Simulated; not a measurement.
# BP2: a trial structure relaxed, part 3 of 4

The task: take a trial cell of BP2 to zero force and stress.

DFT PBE, scalar-relativistic, plane waves, PAW.

## 4. Final relaxation

The end of the coarse run is the new start.

input.yaml reads:

```yaml
crystal:
  lattice:
    - [2.8477926048, -2.8e-09, 0.0]
    - [-1.4238963, 2.4662607419, 0.0]
    - [0.0, 0.0, 27.78633984]
  atoms:
    - { symbol: B, position: [0.0, 0.0, 0.2883015632] }
    - { symbol: P, position: [0.6666666667, 0.3333333333, 0.3355640676] }
    - { symbol: P, position: [0.3333333333, 0.6666666667, 0.2410296572] }
  periodic: [true, true, false]
basis:
  ecutwfc: 420
kpoints:
  mp_grid: { grid: [18, 18, 1] }
hamiltonian:
  xc: pbe
scf:
  occupations: { method: gaussian, width: 0.1 }
output:
  forces: true
  stress: true
  eigenvalues: true
  write_density: true
  write_potential: true
  elf: true
  volumetric_format: npy
relax:
  adjacent_minimum: "off"
  f_tol: 0.01
  max_steps: 80
  cell: { stress_2d_tol: 0.02 }
```

Started as:

```console
dft run input.yaml --threads 1 --pin off --max-ram 2048MiB --backend cpu --events-out ev --progress --plain --runs-dir out
```

The program printed:

```text
Warning: crystal.periodic: the lattice vector that does not repeat stood 0.000° off the slab's normal, 27.786 Å along it as the deck builds it. The run solves the slab on a vector along the normal, 29.054 Å long, with every atom where it was (on the deck's vector they left 25.16 Å outside them, and the widest stretch free of ions among them is 1.31 Å). A fractional position that the run reports is one of the run's cell, which starts as this one, and not of the deck's: it goes into a deck with that cell's vectors. The slab on that cell runs as it stands in a deck that lists each atom with its symbol and moment, types crystal.periodic and leaves out crystal.checkpoint, crystal.saddle_side, crystal.structure_sha256, crystal.space_group, crystal.setting, crystal.reduce_to_primitive, crystal.supercell, crystal.defects and each atom's wyckoff. Where those keys changed the vectors of the plane, lay the indices of each lattice_plane and lattice_line anew on these rows. Along the normal they count this vector already. An outside_sphere can name other atoms there (type this run's as sites). In the order of the run's atom list the slab is: crystal.lattice: [[2.8477926048, -2.8e-9, 0.0], [-1.4238963, 2.4662607419, 0.0], [-0.0, -0.0, 29.053530507896863]]; position: [0.0, 0.0, 0.27572708278262636]; position: [0.6666666667, 0.3333333332999999, 0.32092819899777786]; position: [0.3333333333, 0.6666666666999999, 0.2305169750250333];
Warning: the atoms were moved onto the symmetric positions of the space group found under crystal.symmetry.tolerance 1.0e-5 (fractional; no operation is sought that the atoms, as they stand in a round, miss by more than twice it, and no atom is moved by as much as it), and the run uses the moved positions. Before a round's move an operation carried an atom to 1.74e-4 Å from where it should land, the largest such distance. Atom 0 (counting from 0) moved farthest, by 8.71e-5 Å; the longest move in fractions of the cell, of whichever atom, is 0.29 of the tolerance, in 1 round. To run the atoms as typed, lower crystal.symmetry.tolerance until the operations that they miss are no longer found, or set crystal.symmetry.detect: false (a key that needs symmetry detection or time reversal refuses this as the deck is read). The cell that the run holds for the slab and the positions used, fractions of it, in the order of the run's atom list, to be typed as slab_cell_height_set says: crystal.lattice: [[2.847792604819481, -2.785640472841988e-9, 0.0], [-1.4238962999973048, 2.4662607418759492, 0.0], [0.0, 0.0, 29.053530507896863]]; position: [0.0, 0.0, 0.2757240856018125]; position: [0.6666666666666666, 0.33333333333333326, 0.3209296975881848]; position: [0.3333333333333333, 0.6666666666666666, 0.23051847361544023]; The lattice was moved too: crystal.lattice keeps the space group found at crystal.symmetry.tolerance 1.0e-5 only nearly: the operation that it misses by the most changes a squared length by the fraction 3.38e-11. The run uses the lattice that is a stretch of the typed one, with no rotation, onto the one that keeps every operation to a double's rounding (on a very oblique basis the stretch itself rounds by more); the deck's lattice vector that moved farthest moved by 2.42e-11 Å. To run the lattice as typed, set crystal.symmetry.detect: false, as for the atoms. crystal.lattice made exact, in Å and degrees: [[2.847792604819481, -2.785640472841988e-9, 0.0], [-1.4238962999973048, 2.4662607418759492, 0.0], [0.0, 0.0, 29.053530507896863]]. It is of the cell that the run set for the slab: pasted over the deck's crystal.lattice together with the atoms' positions on it (this notice's atoms.positions_frac where the atoms moved, else slab_cell_height_set's deck.positions_frac) it runs the same cell (given as lengths and angles, that cell in the form's own orientation, a rigid turn of the misfit's size from the one run here, for which a checkpoint.post_process_only pass over this run's state can be refused: where this run relaxes nothing, give such a pass this deck's own crystal.lattice, as typed; behind a relaxation, as crystal.lattice, the state's own cell, identity.cell in its checkpoint.json), and a matrix so pasted ends this notice, except on a very skew basis of the lattice, where the rounding of the pasted numbers themselves can read as a misfit: the cell is then moved again, and that move is told again. The lattice as run is in this notice's lattice.as_run_ang field (Run.prep()["deck_notices"] in Python, the deck_notice line of an events file, deck_notices of dft run --dry-run=json, or deck_notices in record.json in the deck's checkpoint.write directory).
Warning: RAYON_NUM_THREADS=1 ignored (pool sized by the plan → 1); use --threads N
crystal.periodic: the lattice vector that does not repeat stood 0.000° off the slab's normal, 27.786 Å along it as the deck builds it. The run solves the slab on a vector along the normal, 29.054 Å long, with every atom where it was (on the deck's vector they left 25.16 Å outside them, and the widest stretch free of ions among them is 1.31 Å). A fractional position that the run reports is one of the run's cell, which starts as this one, and not of the deck's: it goes into a deck with that cell's vectors. The slab on that cell runs as it stands in a deck that lists each atom with its symbol and moment, types crystal.periodic and leaves out crystal.checkpoint, crystal.saddle_side, crystal.structure_sha256, crystal.space_group, crystal.setting, crystal.reduce_to_primitive, crystal.supercell, crystal.defects and each atom's wyckoff. Where those keys changed the vectors of the plane, lay the indices of each lattice_plane and lattice_line anew on these rows. Along the normal they count this vector already. An outside_sphere can name other atoms there (type this run's as sites). In the order of the run's atom list the slab is: crystal.lattice: [[2.8477926048, -2.8e-9, 0.0], [-1.4238963, 2.4662607419, 0.0], [-0.0, -0.0, 29.053530507896863]]; position: [0.0, 0.0, 0.27572708278262636]; position: [0.6666666667, 0.3333333332999999, 0.32092819899777786]; position: [0.3333333333, 0.6666666666999999, 0.2305169750250333];
Engine: dft, aarch64-unknown-linux-gnu
Pseudopotentials: kind: paw
Pseudopotential: B, paw, valence charge 3, recommended cutoff 420 eV (normal), B.paw
Pseudopotential: P, paw, valence charge 5, recommended cutoff 420 eV (normal), P.paw
Functional definition: PBE
  parameter kappa = 0.804
  parameter beta = 0.06672455060314922
  exchange = pbe_x(kappa = kappa, mu = beta*pi^2/3)
  correlation = pbe_c(beta = beta)
Crystal: 3 atoms, lattice volume = 204.055 Å³
Basis set: ecut = 420 eV, 4033 PW (Γ), exchange–correlation on 40×40×400 points (8 copies of the dense FFT grid, shifted against one another)
Bands: 11, of which v1, the nominal top of the filled ones, is band 7 counted from 1 (6 counted from 0)
Symmetry: 12 space group operations
Space group: P-3m1 (ITA 164), of the structure as read, at distance tolerance 5.9e-5 Å
k-points: 37 of 324
Non-local potential: B, projectors of the file, l = 0: 2, l = 1: 2, l = 2: 1
Non-local potential: P, projectors of the file, l = 0: 2, l = 1: 2, l = 2: 2
PAW form: soft (Blöchl's): semilocal exchange-correlation on the pseudo side does not see the compensation charge
PAW one-centre angular grid: B, 110 points (default); XC on 64 Gauss nodes
PAW one-centre angular grid: P, 110 points (default); XC on 64 Gauss nodes
Initial density: superposition of atomic densities (neutral atoms: chi_scale 0, normalization atom), corrected by the library's trained network
Initial wavefunctions: pseudopotential atomic-orbital guess
Functional: x = pbe(κ = 0.804, μ = 0.2195149727645171), c = pbe(β = 0.06672455060314922)
SCF iter   1: F=—  HF=-1665.208050 eV  |F-HF|=—  |Δ(HF+E_count)|=         —  Δρ=4.18e-3  dr2=9.07e-2  ethr=1.77e-3  ⟨swp⟩=12.9  Hψ=5234  notcnv=0
preconditioner: auto → LDOS  [metal: Δε(μ)=0.061 eV  Ē_g=10.018 eV  σ=0.100 eV  W_gap=0.33  n_scr=14 (ndim 8)  ℏωp=9.4 eV  f_vac=0.752  D(μ)=2.92/eV (n_scr^D=14)  β→1.0]
SCF iter   2: F=—  HF=-1665.193106 eV  |F-HF|=—  |Δ(HF+E_count)|=   1.49e-2  Δρ=1.54e-3  dr2=7.80e-3  ethr=6.97e-4  ⟨swp⟩=2.9  Hψ=935  notcnv=0  defer=11
SCF iter   3: F=—  HF=-1665.193568 eV  |F-HF|=—  |Δ(HF+E_count)|=   4.62e-4  Δρ=3.88e-4  dr2=6.99e-4  ethr=6.00e-5  ⟨swp⟩=3.1  Hψ=886  notcnv=0  defer=11
SCF iter   4: F=—  HF=-1665.193393 eV  |F-HF|=—  |Δ(HF+E_count)|=   1.75e-4  Δρ=9.89e-5  dr2=1.60e-5  ethr=5.38e-6  ⟨swp⟩=3.2  Hψ=764  notcnv=0  defer=11
SCF iter   5: F=—  HF=-1665.193396 eV  |F-HF|=—  |Δ(HF+E_count)|=   3.04e-6  Δρ=1.79e-5  dr2=2.45e-6  ethr=1.23e-7  ⟨swp⟩=3.5  Hψ=895  notcnv=0  defer=11
SCF iter   6: F=—  HF=-1665.193396 eV  |F-HF|=—  |Δ(HF+E_count)|=   3.34e-7  Δρ=5.79e-6  dr2=1.86e-7  ethr=1.88e-8  ⟨swp⟩=2.7  Hψ=650  notcnv=0  defer=11
iter 7 did not close the SCF: its close was put off until two iterations running show no level that it waits for move by more than its bar (scf_convergence_deferred on its scf_iter line)
SCF iter   7: F=-1665.193396 eV  HF=-1665.193396 eV  |F-HF|=1.06e-8  |Δ(HF+E_count)|=   5.97e-8  Δρ=1.35e-6  dr2=3.36e-9  ethr=7.69e-10  ⟨swp⟩=21.1  Hψ=5049  notcnv=0
SCF iter   8: F=-1665.193396 eV  HF=-1665.193396 eV  |F-HF|=2.51e-9  |Δ(HF+E_count)|=   8.68e-9  Δρ=2.01e-7  dr2=1.69e-10  ethr=2.59e-11  ⟨swp⟩=10.2  Hψ=3240  notcnv=0
SCF 1 converged in 8 iterations: F = -1665.193396 eV  dr2 = 1.69e-10
relax step   1: F+E_penalty+E_count = -1665.19339644 eV  Δ(F+E_penalty+E_count) = +0.000e0 eV  max|allowed force component| = 2.455e-1 eV/Å  Δτ_max = 0.0000 Å  P = +0.955 N/m  Ω = 204.055 Å³  fix = [c, alpha, beta]  reactions: c +0.000 N/m  (8 SCF iters, dr2 threshold 1.00e-7 eV, accepted)
[... from here on, the SCF cycles and remarks between the steps are left out ...]
relax step   2: F+E_penalty+E_count = -1665.21795061 eV  Δ(F+E_penalty+E_count) = -2.455e-2 eV  max|allowed force component| = 4.223e-1 eV/Å  Δτ_max = 0.0263 Å  P = +1.124 N/m  Ω = 207.747 Å³  energy of the carried Pulay correction = -3.300e-4 eV  fix = [c, alpha, beta]  reactions: c +0.000 N/m  (5 SCF iters, dr2 threshold 3.00e-7 eV, accepted)
relax step   3: F+E_penalty+E_count = -1665.27990065 eV  Δ(F+E_penalty+E_count) = -6.195e-2 eV  max|allowed force component| = 3.182e-2 eV/Å  Δτ_max = 0.0947 Å  P = +1.037 N/m  Ω = 218.031 Å³  energy of the carried Pulay correction = -1.218e-3 eV  fix = [c, alpha, beta]  reactions: c +0.000 N/m  (9 SCF iters, dr2 threshold 3.00e-7 eV, accepted)
relax step   4: F+E_penalty+E_count = -1665.28330708 eV  Δ(F+E_penalty+E_count) = -3.406e-3 eV  max|allowed force component| = 5.556e-2 eV/Å  Δτ_max = 0.0182 Å  P = -0.081 N/m  Ω = 223.141 Å³  energy of the carried Pulay correction = -1.644e-3 eV  fix = [c, alpha, beta]  reactions: c -0.000 N/m  (8 SCF iters, dr2 threshold 3.00e-7 eV, accepted)
relax step   5: F+E_penalty+E_count = -1665.28358289 eV  Δ(F+E_penalty+E_count) = -2.758e-4 eV  max|allowed force component| = 2.887e-2 eV/Å  Δτ_max = 0.0095 Å  P = -0.037 N/m  Ω = 222.108 Å³  energy of the carried Pulay correction = -1.559e-3 eV  fix = [c, alpha, beta]  reactions: c -0.000 N/m  (7 SCF iters, dr2 threshold 1.93e-7 eV, accepted)
relax step   6: F+E_penalty+E_count = -1665.28367286 eV  Δ(F+E_penalty+E_count) = -8.996e-5 eV  max|allowed force component| = 8.742e-3 eV/Å  Δτ_max = 0.0027 Å  P = +0.022 N/m  Ω = 222.240 Å³  energy of the carried Pulay correction = -1.570e-3 eV  fix = [c, alpha, beta]  reactions: c +0.000 N/m  (7 SCF iters, accepted)
relax step   7: F+E_penalty+E_count = -1665.28367710 eV  Δ(F+E_penalty+E_count) = -4.240e-6 eV  max|allowed force component| = 1.852e-3 eV/Å  Δτ_max = 0.0016 Å  P = +0.016 N/m  Ω = 222.425 Å³  energy of the carried Pulay correction = -1.585e-3 eV  fix = [c, alpha, beta]  reactions: c +0.000 N/m  (8 SCF iters, accepted)
relax step   8: F+E_penalty+E_count = -1665.28670015 eV  Δ(F+E_penalty+E_count) = -3.023e-3 eV  max|allowed force component| = 7.658e-4 eV/Å  Δτ_max = 0.0000 Å  P = +0.093 N/m  Ω = 222.425 Å³  fix = [c, alpha, beta]  reactions: c +0.000 N/m  stress off target by 9.34e-2 N/m on what of the cell is left free  SCF on the basis re-selected at this cell (its energy is not comparable with the rows above)  (6 SCF iters)
relax step   9: F+E_penalty+E_count = -1665.28670583 eV  Δ(F+E_penalty+E_count) = -5.687e-6 eV  max|allowed force component| = 7.447e-4 eV/Å  Δτ_max = 0.0010 Å  P = +0.006 N/m  Ω = 222.788 Å³  energy of the carried Pulay correction = -3.214e-5 eV  fix = [c, alpha, beta]  reactions: c +0.000 N/m  (7 SCF iters, accepted)
relax step  10: F+E_penalty+E_count = -1665.28673489 eV  Δ(F+E_penalty+E_count) = -2.906e-5 eV  max|allowed force component| = 7.347e-4 eV/Å  Δτ_max = 0.0000 Å  P = +0.006 N/m  Ω = 222.788 Å³  fix = [c, alpha, beta]  reactions: c +0.000 N/m  stress off target by 5.85e-3 N/m on what of the cell is left free  SCF on the basis re-selected at this cell (its energy is not comparable with the rows above)  (5 SCF iters)
basis re-selected at this cell: Δ(F+E_penalty+E_count) = -2.906e-5 eV, ΔP = +0.000 N/m vs the last step (what re-selecting the basis moved, of the pressure what is left beyond the Pulay correction that the steps carried, after the strain that the cell walked since its last selection, with what the two solves' SCF thresholds leave and, on support functions, any second-order correction that the steps lacked; it is no measure of the basis error at this ecutwfc). This SCF's stress stands 5.85e-3 N/m from its target on what of the cell is left free (relax.cell.stress_2d_tol is 2.00e-2 N/m) and its largest allowed force component is 7.35e-4 eV/Å (relax.f_tol is 1.00e-2 eV/Å): within both
SCF converged after 5 iterations
Free energy (F): -1665.286735 eV
Harris-Foulkes:  -1665.286735 eV  (|F-HF|=4.49e-10)
Internal energy: -1665.272413 eV  (E = F + TS)
E sigma→0 (E₀):  -1665.279574 eV
Entropy (-TS):   -0.014322 eV (-4.774 meV/atom)
Fermi energy:    -4.975767 eV
--- Per-component energies (eV) ---
  E_band       = -147.689628
  E_kinetic    = 188.250612
  E_local      = -11892.880332  (includes V_loc(G=0)·N_el)
  E_nonlocal   = 78.598288
  E_hartree    = 5827.124791
  E_xc         = -154.013352
  E_vxc        = -158.338954  (∫ρ·V_xc dr)
  E_paw        = -1217.052618  (= ΣΔE_a)
  E_vpaw       = -17.568783  (= ΣTr[D̂ρ^β])
  E_aug_tail   = 0.000004  (compensation charges beyond the density's cutoff)
  E_ewald      = 5504.700195
  E_smearing   = -0.014322  (= −TS)
  E_closure    = -0.000000  (closes the sum)
  Σ components = -1665.286735   (vs F -1665.286735, Δ=0.00e0)
--- Forces (eV/Å), atoms counted from 1 ---
  atom   1  B      0.00000000    -0.00000000     0.00000000
  atom   2  P      0.00000000     0.00000000     0.00073471
  atom   3  P      0.00000000    -0.00000000    -0.00073471
  max |Σ_I F_I| component: 3.70e-17 eV/Å
--- 2D stress c σ (N/m, compression-positive) ---
        0.005845       0.000000      -0.000000
        0.000000       0.005845       0.000000
       -0.000000       0.000000       0.000000
  P = ½ c Tr σ = 0.0058 N/m
--- Band table (eV; the first three rows and the last of 37) ---
  k-point 0: bands = ["-21.1564", "-17.2593", "-10.7115", "-6.3297", "-4.8001", "-4.8001", "-2.5584", "-2.5584", "-0.7903 (-0.7911°)", "-0.3277", "0.5239"]
  k-point 1: bands = ["-21.0957", "-17.1987", "-10.6572", "-6.2882", "-5.2883", "-5.0559", "-2.7972", "-2.3735", "-0.7226 (-0.7234°)", "-0.2677", "0.5930"]
  k-point 2: bands = ["-20.9139", "-17.0179", "-10.4955", "-6.4679", "-6.1456", "-5.6048", "-3.4464", "-2.1026", "-0.5249 (-0.5256°)", "-0.1086", "0.2026"]
  k-point 36: bands = ["-15.3092", "-15.3092", "-13.8802", "-10.2712", "-9.8264", "-9.8264", "-5.1408", "-5.1408", "-1.6424", "1.6407", "1.6407"]
  ° read free of the cell's end (the report's vacuum.weakly_bound_levels)
--- Relaxed structure (8 steps of the walk, 8 accepted, 2 SCFs on fresh bases) ---
  F+E_penalty+E_count = -1665.28673489 eV   max|allowed force component| = 7.347e-4 eV/Å   (the final SCF, on the basis selected at the relaxed cell)
  cell:  # Å, volume = 222.7876 Å³
    - [2.9756425602815058, -2.9107001408811633e-9, 5.267689774830661e-126]
    - [-1.4878212776200124, 2.5769820512413015, -1.0534245639325544e-125]
    - [5.374161905642745e-125, -9.306985698313397e-125, 29.053530507896863]
  atoms:
    - { symbol: B, position: [3.437200871340267e-35, -1.5292838842060128e-34, 0.27572408560181255] }
    - { symbol: P, position: [0.6666666666666666, 0.33333333333333326, 0.3162847576344563] }
    - { symbol: P, position: [0.3333333333333334, 0.6666666666666667, 0.23516341356916878] }
```

Wall time 91 s (1 thread of Arm Neoverse V2, shared host); peak memory 0.45 GiB.

The steps of the relaxation:

| step | energy from step 1 (eV/cell) | largest force component (eV/Å) | area (Å²) |
| --- | --- | --- | --- |
| 1 | 0.0000 | 0.2455 | 7.023 |
| 2 | -0.0246 | 0.4223 | 7.151 |
| 3 | -0.0865 | 0.0318 | 7.504 |
| 4 | -0.0899 | 0.0556 | 7.680 |
| 5 | -0.0902 | 0.0289 | 7.645 |
| 6 | -0.0903 | 0.0087 | 7.649 |
| 7 | -0.0903 | 0.0019 | 7.656 |
| 8 | -0.0933 | 0.0008 | 7.656 |
| 9 | -0.0933 | 0.0007 | 7.668 |
| 10 | -0.0933 | 0.0007 | 7.668 |

Step 1 is the start. The plane-wave basis is chosen anew at steps 8, 10, where the geometry repeats and the energy can jump. The program itself set the box along c to 29.1 Å, to cut off the images.

```
                                                before           after
                                 a (Å)           2.848           2.976
                                 b (Å)           2.848           2.976
                                 γ (°)           120.0           120.0
                        area (Å²/atom)            2.34            2.56
thickness between outermost nuclei (Å)            2.63            2.36
                 shortest distance (Å)           2.104           2.083
                           layer group  p-3m1 (No. 72)  p-3m1 (No. 72)
```

Density in a lattice plane of the grid's cell (edges 2.98 and 29.05 Å, at 0.333 of the third edge), which holds P.

Ten even steps from '0' (0.00 e/Å³) to '9' (0.68 e/Å³):
```
000000
000000
000000
000000
000000
000000
000000
000000
000000
000000
000000
000000
101464
646969
696212
121000
000000
000000
000000
000000
```
Columns run along the first of these edges and rows up along the second, over one cell in 6 and 20 even steps from the bottom left corner. Atoms in the plane (fractional): P at (0.67, 0.32).

ELF in the same plane.

Ten even steps from '0' (0.00) to '9' (0.96):
```
000000
000000
000000
000000
000000
000000
000000
000000
000000
000000
000000
000111
616999
747616
787202
575212
000000
000000
000000
000000
```
Columns run along the first of these edges and rows up along the second, over one cell in 6 and 20 even steps from the bottom left corner. Atoms in the plane (fractional): P at (0.67, 0.32).

Both are smooth fields of the valence electrons: close to the nuclei they are not physical.

Outside the cores ELF peaks at 0.96 beside P, off the lines to its neighbours, 1.1 Å from P; 0.87 on the P–B line, 0.8 Å from P.

(Part 3 of 4 ends here.)
